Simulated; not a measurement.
# PbSe: response to strain

PbSe is deformed so: equal xx and yy strain of +2 %. What stress and forces result, by LAPW, PAW and all-electron datasets made for the crystal?

Method: DFT PBEsol, scalar-relativistic.

**1. Starting point**

The structure is cubic, space group Fm-3m (No. 225). Conventional cell: a = 6.124 Å, b = 6.124 Å, c = 6.124 Å, α = 90.00°, β = 90.00°, γ = 90.00°. Pb (site symmetry m-3m) is surrounded by 6 Se at 3.06 Å. Se (site symmetry m-3m) has 6 Pb at 3.06 Å as nearest neighbours.

Structure file:

```xyz
2
Lattice="0.0000 3.0621 3.0621 3.0621 0.0000 3.0621 3.0621 3.0621 0.0000" Properties=species:S:1:pos:R:3 pbc="T T T"
Pb    0.0000    0.0000    0.0000
Se    3.0621    3.0621    3.0621
```

Atoms are numbered in the order of the input: Pb1, Se2.

**2. After the deformation**

Space group Fm-3m before, I4/mmm after.

**3. Full-potential LAPW**

The input, input.yaml:

```yaml
crystal:
  lattice:
    - [0.0, 3.123393, 3.06215]
    - [3.123393, 0.0, 3.06215]
    - [3.123393, 3.123393, 0.0]
  atoms:
    - { symbol: Pb, position: [0.0, 0.0, 0.0] }
    - { symbol: Se, position: [0.5, 0.5, 0.5] }
kpoints:
  mp_grid: { grid: [9, 9, 9] }
  band_path:
    path:
      - [0.0, 0.0, 0.0]
      - [0.0, 0.5, 0.5]
      - [0.25, 0.75, 0.5]
      - [0.0, 0.5, 0.0]
      - [0.0, 0.0, 0.0]
      - [0.5, 0.5, 0.0]
      - [0.38005, 0.61995, 0.0]
      - [-0.38005, 0.38005, 0.0]
      - [0.0, 0.0, 0.0]
    npoints: 5
scf:
  occupations: { method: fermi_dirac, width: 0.01 }
hamiltonian:
  xc: pbesol
  pseudopotentials: { kind: all_electron, lapw: { basis_error: 0.00025 } }
output:
  forces: true
  stress: true
  eigenvalues: true
```

Run with:

```console
$ dft run input.yaml --threads 1 --pin off --max-ram 3072MiB --backend cpu --events-out ev --progress --plain --runs-dir out
```

The program printed (excerpt; [...] marks lines left out):

```text
LAPW: plane waves up to 7.605 Å⁻¹, error target 2.5e-4 eV per atom; small_component_spin mean_spin; Se in spheres of 1.450 Å, 24 of its electrons in bands, Dirac shells []; Pb in spheres of 1.613 Å, 36 of its electrons in bands, Dirac shells []
[...]
Pseudopotentials: kind: all_electron
Pseudopotential: Pb, LAPW, valence charge 36, Koelling and Harmon's equation, gaussian nucleus
Pseudopotential: Se, LAPW, valence charge 24, Koelling and Harmon's equation, gaussian nucleus
Functional definition: PBEsol
[...]
Crystal: 2 atoms, lattice volume = 59.746 Å³
Basis set: ecut = 220.36617636942677 eV, 443 PW (Γ), exchange–correlation at level 2
Bands: 36, of which v1, the nominal top of the filled ones, is band 30 counted from 1 (29 counted from 0)
Symmetry: 16 space group operations
Space group: I4/mmm (ITA 139), of the structure as read, at distance tolerance 3.9e-5 Å
k-points: 75 of 729
[...]
SCF iter   1: F=—  HF=-633997.301093 eV  |F-HF|=—  |Δ(HF+E_count)|=         —  Δρ=2.37e-2  dr2=8.40e-1  ethr=1.40e-3  ⟨swp⟩=2.0  Hψ=16606  notcnv=0
[...]
SCF iter   7: F=-633997.009358 eV  HF=-633997.009358 eV  |F-HF|=5.18e-8  |Δ(HF+E_count)|=   3.25e-7  Δρ=7.40e-6  dr2=7.57e-8  ethr=9.68e-10  ⟨swp⟩=2.0  Hψ=8025  notcnv=0
[...]
NSCF: frozen V_eff on 41 k-points
SCF converged after 7 iterations
Free energy (F): -633997.009358 eV
[...]
E sigma→0 (E₀):  -633997.009358 eV
Fermi energy:    10.995708 eV
[...]
--- Forces (eV/Å), atoms counted from 1 ---
  atom   1  Pb     0.00000000     0.00000000     0.00000000
  atom   2  Se    -0.00000000     0.00000000     0.00000000
[...]
--- Stress (GPa, compression-positive) ---
       -3.047792       0.000000       0.000000
        0.000000      -3.047792       0.000000
        0.000000       0.000000      -1.008789
  P = ⅓ Tr σ = -2.3681 GPa (-23.681 kbar)
--- Band table (eV; the first three rows and the last of 75) ---
[...]
```

Run time: 36 s. Hardware: 1 thread of Arm Neoverse V1, shared host; peak memory 0.48 GiB.

Read from it: pressure -2.37 GPa; gap 0.32 eV, direct at N.

**4. PAW with frozen cores**

The input, input.yaml:

```yaml
crystal:
  lattice:
    - [0.0, 3.123393, 3.06215]
    - [3.123393, 0.0, 3.06215]
    - [3.123393, 3.123393, 0.0]
  atoms:
    - { symbol: Pb, position: [0.0, 0.0, 0.0] }
    - { symbol: Se, position: [0.5, 0.5, 0.5] }
kpoints:
  mp_grid: { grid: [9, 9, 9] }
scf:
  occupations: { method: fermi_dirac, width: 0.01 }
hamiltonian:
  xc: pbesol
  pseudopotentials: { kind: paw }
output:
  forces: true
  stress: true
  eigenvalues: true
  efg: { contact_densities: true }
  write_density: true
  write_potential: true
  elf: true
  volumetric_format: npy
```

Run with:

```console
$ dft run input.yaml --threads 1 --pin off --max-ram 3072MiB --backend cpu --events-out ev --progress --plain --runs-dir out
```

The program printed (excerpt; [...] marks lines left out):

```text
Pb: output.efg is read without spin–orbit coupling, which moves field gradients at and beside such atoms by some per cent and up to a factor of two; PAW files take it under magnetization.noncollinear and magnetization.spin_orbit
[...]
Pseudopotentials: kind: paw
Pseudopotential: Pb, paw, valence charge 14, recommended cutoff 420 eV (normal)
Pseudopotential: Se, paw, valence charge 16, recommended cutoff 420 eV (normal)
[... 1 set-up line as earlier in the session ...]
[...]
Crystal: 2 atoms, lattice volume = 59.746 Å³
Basis set: ecut = 420 eV, 1195 PW (Γ), exchange–correlation on 60×60×60 points (8 copies of the dense FFT grid, shifted against one another)
Bands: 19, of which v1, the nominal top of the filled ones, is band 15 counted from 1 (14 counted from 0)
[... 2 set-up lines as earlier in the session ...]
k-points: 75 of 729
[...]
  atom   1  Pb     0.00000000     0.00000000    -0.00000000
  atom   2  Se    -0.00000000     0.00000000     0.00000000
[...]
--- Stress (GPa, compression-positive) ---
       -3.052546       0.000000       0.000000
        0.000000      -3.052546       0.000000
        0.000000       0.000000      -1.012745
  P = ⅓ Tr σ = -2.3726 GPa (-23.726 kbar)
--- PAW observables at the nuclei: V_zz in 10²¹ V/m², potentials from the cell's mean, atoms counted from 1 ---
  atom   1  Pb V_zz =    -6.307183   η = 0.0000   by run symmetry: allowed
            electrostatic potential = -17477.563459 V   contact ρ = 16511958.729473 e/Å³
  atom   2  Se V_zz =    -0.399852   η = 0.0000   by run symmetry: allowed
            electrostatic potential = -4711.981049 V   contact ρ = 262402.113000 e/Å³
--- Band table (eV; the first three rows and the last of 75) ---
  k-point 0: bands = ["-38.9122", "-38.9113", "-38.9098", "-38.9098", "-38.9094", "-8.4871", "-8.4859", "-8.4820", "-8.4820", "-8.4764", "-5.0587", "1.8291", "6.4044", "6.5810", "6.5810", "12.6575", "12.6575", "13.1003", "14.7158"]
[...]
```

It took 9.1 s on 1 thread of Arm Neoverse V1, shared host; peak memory 0.45 GiB.

Read from it: pressure -2.37 GPa; gap on the k mesh 0.69 eV (an odd mesh misses the zone boundary); Vzz Pb1 -6.31 (η = 0.00), Se2 -0.40 (η = 0.00) (10²¹ V/m²).

The fields are shown in the conventional cell of this run's space group, carried over from its grid by interpolation.

Density in a lattice plane of the grid's cell (edges 4.42 and 6.12 Å, at 0.000 of the third edge), which holds Pb and Se.

Ten even steps from ' ' (0.02 e/Å³) to '@' (41.59 e/Å³):
```
....                              ..
                                    
                                    
                                    
                                    
                                    
                                    
                                    
==--                              --
@@**..                          ..**
==--                              --
                                    
                                    
                                    
                                    
                                    
                                    
                                    
....                              ..
::....                          ....
```
Columns run along the first of these edges and rows up along the second, over one cell in 18 and 20 even steps from the bottom left corner. Atoms in the plane (fractional): Pb at (0.00, 0.00), Se at (0.00, 0.50).

ELF in the same plane.

Values, 12 rows by 8 columns:
```
0.15 0.38 0.34 0.09 0.04 0.09 0.34 0.38
0.38 0.34 0.20 0.05 0.03 0.05 0.20 0.34
0.29 0.24 0.12 0.04 0.02 0.04 0.12 0.24
0.76 0.72 0.50 0.12 0.03 0.12 0.50 0.72
0.59 0.77 0.71 0.25 0.04 0.25 0.71 0.77
0.09 0.64 0.75 0.30 0.05 0.30 0.75 0.64
0.59 0.77 0.71 0.25 0.04 0.25 0.71 0.77
0.76 0.72 0.50 0.12 0.03 0.12 0.50 0.72
0.29 0.24 0.12 0.04 0.02 0.04 0.12 0.24
0.38 0.34 0.20 0.05 0.03 0.05 0.20 0.34
0.15 0.38 0.34 0.09 0.04 0.09 0.34 0.38
0.00 0.19 0.38 0.12 0.05 0.12 0.38 0.19
```
Columns run along the first of these edges and rows up along the second, over one cell in 8 and 12 even steps from the bottom left corner. Atoms in the plane (fractional): Pb at (0.00, 0.00), Se at (0.00, 0.50).

Both are smooth fields of the valence electrons: close to the nuclei they are not physical.

Maxima of ELF outside the ion cores: 0.80 in the shell around Se, 0.9 Å from Se.

**5. Datasets made for this crystal**

Changes to input.yaml since step 4:

```diff
@@ -14,3 +14,3 @@
   xc: pbesol
-  pseudopotentials: { kind: paw }
+  pseudopotentials: { kind: all_electron, datasets: crystal }
 output:
@@ -20,5 +20 @@
   efg: { contact_densities: true }
-  write_density: true
-  write_potential: true
-  elf: true
-  volumetric_format: npy
```

Run with:

```console
$ dft run input.yaml --threads 1 --pin off --max-ram 3072MiB --backend cpu --events-out ev --progress --plain --runs-dir out
```

The program printed (excerpt; [...] marks lines left out):

```text
[...]
Pb: output.efg is read without spin–orbit coupling, which moves field gradients at and beside such atoms by some per cent and up to a factor of two; PAW files take it under magnetization.noncollinear and magnetization.spin_orbit
[...]
[... 1 set-up line as earlier in the session ...]
Pseudopotential: Pb, paw, valence charge 14, recommended cutoff 240 eV (normal), Koelling and Harmon's equation, gaussian nucleus
Pseudopotential: Se, paw, valence charge 6, recommended cutoff 240 eV (normal), Koelling and Harmon's equation, gaussian nucleus
[... 1 set-up line as earlier in the session ...]
[...]
Crystal: 2 atoms, lattice volume = 59.746 Å³
Basis set: ecut = 240 eV, 531 PW (Γ), exchange–correlation on 48×48×48 points (8 copies of the dense FFT grid, shifted against one another)
Bands: 14, of which v1, the nominal top of the filled ones, is band 10 counted from 1 (9 counted from 0)
[... 1 set-up line as earlier in the session ...]
[...]
--- Forces (eV/Å), atoms counted from 1 ---
  atom   1  Pb     0.00000000    -0.00000000     0.00000000
  atom   2  Se    -0.00000000     0.00000000     0.00000000
[...]
--- Stress (GPa, compression-positive) ---
       -3.048612       0.000000       0.000000
        0.000000      -3.048612       0.000000
        0.000000       0.000000      -1.009593
  P = ⅓ Tr σ = -2.3689 GPa (-23.689 kbar)
--- PAW observables at the nuclei: V_zz in 10²¹ V/m², potentials from the cell's mean, atoms counted from 1 ---
  atom   1  Pb V_zz =    -6.429927   η = 0.0000   by run symmetry: allowed
            electrostatic potential = -17474.409471 V   contact ρ = 16500483.501091 e/Å³
  atom   2  Se V_zz =    -0.403724   η = 0.0000   by run symmetry: allowed
            electrostatic potential = -4710.343247 V   contact ρ = 262470.093945 e/Å³
--- Band table (eV; the first three rows and the last of 75) ---
  k-point 0: bands = ["-5.8702", "-5.8694", "-5.8662", "-5.8662", "-5.8615", "-2.4376", "4.4517", "9.0253", "9.2021", "9.2021", "15.2787", "15.2787"]
[...]
```

Wall time 8.9 s (1 thread of Arm Neoverse V1, shared host); peak memory 0.44 GiB.

In short: pressure -2.37 GPa; gap on the k mesh 0.69 eV (an odd mesh misses the zone boundary); Vzz Pb1 -6.43 (η = 0.00), Se2 -0.40 (η = 0.00) (10²¹ V/m²).

**6. Side by side**

Stress (GPa, compression positive):

```tsv
method	xx	yy	zz	yz	xz	xy
LAPW	-3.05	-3.05	-1.01	0.00	0.00	0.00
PAW	-3.05	-3.05	-1.01	0.00	0.00	0.00
crystal datasets	-3.05	-3.05	-1.01	0.00	0.00	0.00
```

```
          method  pressure (GPa)  gap on the k mesh (eV)  Vzz Pb1 (10²¹ V/m²)  Vzz Se2 (10²¹ V/m²)  SCF cycles, all passes
            LAPW           -2.37                    0.69                    –                    –                       7
             PAW           -2.37                    0.69                -6.31                -0.40                       6
crystal datasets           -2.37                    0.69                -6.43                -0.40                       8
```

**7. Results**

```
                                 quantity                                              value
                                 pressure  LAPW -2.37, PAW -2.37, crystal datasets -2.37 GPa
largest shear or deviatoric stress (LAPW)                                           1.36 GPa
```

What this shows: The largest part of the stress beyond the pressure is 1.36 GPa in size, in the zz component; the atoms are carried along and not relaxed. No run of the undeformed cell stands beside it, so the pressure holds what the given cell had before the change. PAW: stress within 0.01 GPa of LAPW. Crystal datasets: stress within 0.01 GPa of LAPW. Spin-orbit coupling is left out, though the cell holds Pb; in elements this heavy it can shift bands and gaps by tenths of an eV.

The gaps are Kohn-Sham values of a semilocal functional, not quasiparticle or optical gaps. Such gaps usually fall short of the measured ones; spin-orbit coupling, left out here, narrows gaps with Pb, so the two errors partly cancel.
